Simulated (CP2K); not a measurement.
Runs of CP2K 2026.2 on TeAs. Symmetry: Fm-3m, No. 225, cubic system. Conventional cell: a = 5.935 Å, b = 5.935 Å, c = 5.935 Å, α = 90.00°, β = 90.00°, γ = 90.00°. Around Te (site symmetry m-3m) lie 6 As at 2.97 Å. As (site symmetry m-3m) has 6 Te at 2.97 Å as nearest neighbours. The cell comes from a database or a generator and needn't be the stable form of this composition.

| level | D3 from the s-dftd3 library (D3_REFERENCE_CODE) | cutoff radius of the dispersion sum (A) | cutoff of the non-local correlation (Ry) | gap on the mesh (eV) | pressure (GPa) |
| --- | --- | --- | --- | --- | --- |
| r2SCAN+D3(BJ)+ATM | yes | 20 | - | none | (b) |
| r2SCAN | - | - | - | none | -1.1 |
| r2SCAN+D4 | - | 20 | - | none | -2.1 |
| r2SCAN+D3(BJ) | yes | 20 | - | none | (a) |
| r2SCAN+rVV10 | - | - | 300 | none | -1.5 |

Alike in all rows: task single point; potentials or basis POTENTIAL_UZH Te GTH-SCAN-q6, As GTH-SCAN-q5; TZVP-MOLOPT-SCAN-GTH basis; no spin polarisation; cell as given; k mesh 8 × 8 × 8; smearing fermi-dirac 0.05 eV.

Fill in the values left out.

(a) -2.4; (b) -2.3.

Caveats: the basis of atomic orbitals isn't converged, which shifts pressures, moduli and gaps; pairwise dispersion overbinds metals, which lowers pressure and volume (some runs).

A k mesh can miss the band edges, and the runs leave out spin-orbit coupling on As, Te.

A gap of «none» marks a metal or a gap under the smearing width.

Run times: 5 timed runs behind this (inputs of 2 atoms) took 40 to 53 s of wall time each (median 41 s), on one thread of Intel Xeon Platinum 8259CL (Skylake/Cascade Lake). Among them: r2SCAN+D4 single point, 40 s; r2SCAN single point, 40 s; r2SCAN+D3(BJ) single point, 41 s. Launch command: `OMP_NUM_THREADS=1 cp2k.psmp -i teas_scf.inp -o teas_scf.out`. This isn't a like-for-like benchmark. The hosts were shared with other jobs, which can slow a run.
